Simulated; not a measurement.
**Molecular dynamics of CrFeB2**

input.yaml

```yaml
accuracy: low
crystal:
  lattice:
    - [-3.032462, -4.245679, 0.0]
    - [3.032462, -4.245679, 0.0]
    - [0.0, 0.0, 5.668539]
  atoms:
    - { symbol: Cr, position: [0.52206601, 0.47535098, 0.66771115] }
    - { symbol: Cr, position: [0.00499541, 0.11686183, 0.17234418] }
    - { symbol: Fe, position: [0.18007059, 0.47683132, 0.34635033] }
    - { symbol: Fe, position: [0.93720433, 0.54884267, 0.78737416] }
    - { symbol: B, position: [0.22458241, 0.21597229, 0.63748059] }
    - { symbol: B, position: [0.31945627, 0.35524177, -0.05351376] }
    - { symbol: B, position: [0.85187539, 0.3724737, 0.45231478] }
    - { symbol: B, position: [0.18160306, 0.69549259, 1.00193382] }
    - { symbol: Cr, position: [0.93598199, 1.00625176, 0.68362186] }
    - { symbol: Cr, position: [0.61010228, 0.50981973, 0.16947718] }
    - { symbol: Fe, position: [0.54485733, 0.04182595, 0.27701998] }
    - { symbol: Fe, position: [0.4287455, 0.9002032, 0.91430427] }
    - { symbol: B, position: [0.71227074, 0.72068973, 0.50511587] }
    - { symbol: B, position: [0.81648689, 0.79897994, 0.05681554] }
    - { symbol: B, position: [0.33157619, 0.86597092, 0.57370354] }
    - { symbol: B, position: [0.60507844, 0.19140121, 0.93095353] }
basis:
  ecutwfc: 500.0
kpoints:
  mp_grid: { grid: [2, 2, 2] }
hamiltonian:
  xc: r2scan
scf:
  occupations: { method: fermi_dirac, width: 0.3 }
  lower_state_search: "off"
md:
  timestep: 1.12
  n_steps: 149
  ensemble: nvt_langevin
  temperature: 2800.0
  initial_velocities: maxwell_boltzmann
  seed: 322204
  friction: 0.02
  temperature_schedule:
    - { n_steps: 112, end_temperature: 300.0 }
    - { n_steps: 37, end_temperature: 300.0 }
```

Run as:

```bash
$ dft run input.yaml --threads 2 --pin off --max-ram 5120MiB --backend cpu --events-out ev --progress --plain --runs-dir out
```

It goes on from the last frame of an earlier run, with new velocities.

Output, in part (step lines):

```
md step     0: t =     0.00 fs  T =  2625.0 K (target 2800.0 K)  F+E_penalty+E_count = -32723.34646880 eV  E_kin = 5.428920 eV  (29 SCF iters)
md step     1: t =     1.12 fs  T =  3033.3 K (target 2788.8 K)  F+E_penalty+E_count = -32723.47798414 eV  E_kin = 6.273311 eV  (23 SCF iters)
md step     2: t =     2.24 fs  T =  3255.2 K (target 2766.5 K)  F+E_penalty+E_count = -32723.62841836 eV  E_kin = 6.732203 eV  (23 SCF iters)
md step     3: t =     3.36 fs  T =  3235.3 K (target 2744.2 K)  F+E_penalty+E_count = -32723.70898595 eV  E_kin = 6.691182 eV  (25 SCF iters)
md step     4: t =     4.48 fs  T =  3242.1 K (target 2721.9 K)  F+E_penalty+E_count = -32723.70217711 eV  E_kin = 6.705217 eV  (24 SCF iters)
md step     5: t =     5.60 fs  T =  3169.2 K (target 2699.6 K)  F+E_penalty+E_count = -32723.60060424 eV  E_kin = 6.554483 eV  (17 SCF iters)
md step     6: t =     6.72 fs  T =  2950.3 K (target 2677.2 K)  F+E_penalty+E_count = -32723.39091038 eV  E_kin = 6.101589 eV  (17 SCF iters)
md step     7: t =     7.84 fs  T =  2803.3 K (target 2654.9 K)  F+E_penalty+E_count = -32723.05816252 eV  E_kin = 5.797577 eV  (16 SCF iters)
[... lines left out ...]
md step   149: t =   166.88 fs  T =   715.1 K (target 300.0 K)  F+E_penalty+E_count = -32729.14660887 eV  E_kin = 1.478891 eV  (22 SCF iters)
```

The steps, from the saved trajectory:

| time (fs) | T (K) | potential energy less start (eV) |
| --- | --- | --- |
| 0 | 2625 | 0.000 |
| 5.6 | 3169 | -0.254 |
| 11.2 | 2557 | 1.441 |
| 16.8 | 2426 | 1.612 |
| 22.4 | 3108 | 1.026 |
| 28 | 2971 | 0.884 |
| 33.6 | 2978 | 0.515 |
| 39.2 | 2973 | 0.915 |
| 44.8 | 2425 | 1.190 |
| 50.4 | 2351 | 0.740 |
| 56 | 2300 | 0.128 |
| 61.6 | 2296 | -0.482 |
| 67.2 | 2534 | -1.190 |
| 72.8 | 2686 | -1.698 |
| 78.4 | 2583 | -2.420 |
| 84 | 2642 | -2.997 |
| 89.6 | 2551 | -2.714 |
| 95.2 | 2276 | -2.144 |
| 100.8 | 2125 | -2.171 |
| 106.4 | 2145 | -3.264 |
| 112 | 1913 | -3.950 |
| 117.6 | 1583 | -3.926 |
| 123.2 | 1318 | -3.946 |
| 128.8 | 1180 | -3.904 |
| 134.4 | 1121 | -4.094 |
| 140 | 1189 | -4.664 |
| 145.6 | 1231 | -5.182 |
| 151.2 | 1087 | -5.293 |
| 156.8 | 792 | -5.346 |
| 162.4 | 777 | -5.522 |

All steps were run. The schedule's set-point averaged 509 K over the second half and the system 1537 K, so it lags behind the ramp. A run of 0.17 ps of so small a system gives no equilibrium averages. Spin polarisation was left off. Limits of this set-up: coarse k mesh, magnetic elements without spin, low accuracy level.

Mean squared displacements from the first frame to the last, about the centre of mass: Cr 0.13 Å², Fe 0.42 Å², B 0.19 Å².

Last frame:

```xyz
16
Lattice="-3.0325 -4.2457 0.0000 3.0325 -4.2457 0.0000 0.0000 0.0000 5.6685" Properties=species:S:1:pos:R:3
Cr -0.070 -4.153 3.888
Cr -0.149 -0.959 0.938
Fe 1.613 -2.998 1.894
Fe -1.703 -6.177 4.620
B -0.142 -2.015 3.036
B -0.075 -3.051 0.239
B -1.567 -5.315 2.499
B 1.430 -3.955 5.660
Cr -0.162 -8.400 3.831
Cr -0.133 -5.078 0.994
Fe -1.730 -3.094 1.952
Fe 1.516 -6.152 4.631
B -0.080 -6.035 3.151
B -0.040 -7.336 0.199
B 1.384 -5.188 2.558
B -1.523 -3.904 5.321
```

The run took 23 min on 2 threads of Intel(R) Xeon(R) Platinum 8488C (Sapphire Rapids), on a shared host, peak memory 0.98 GiB.
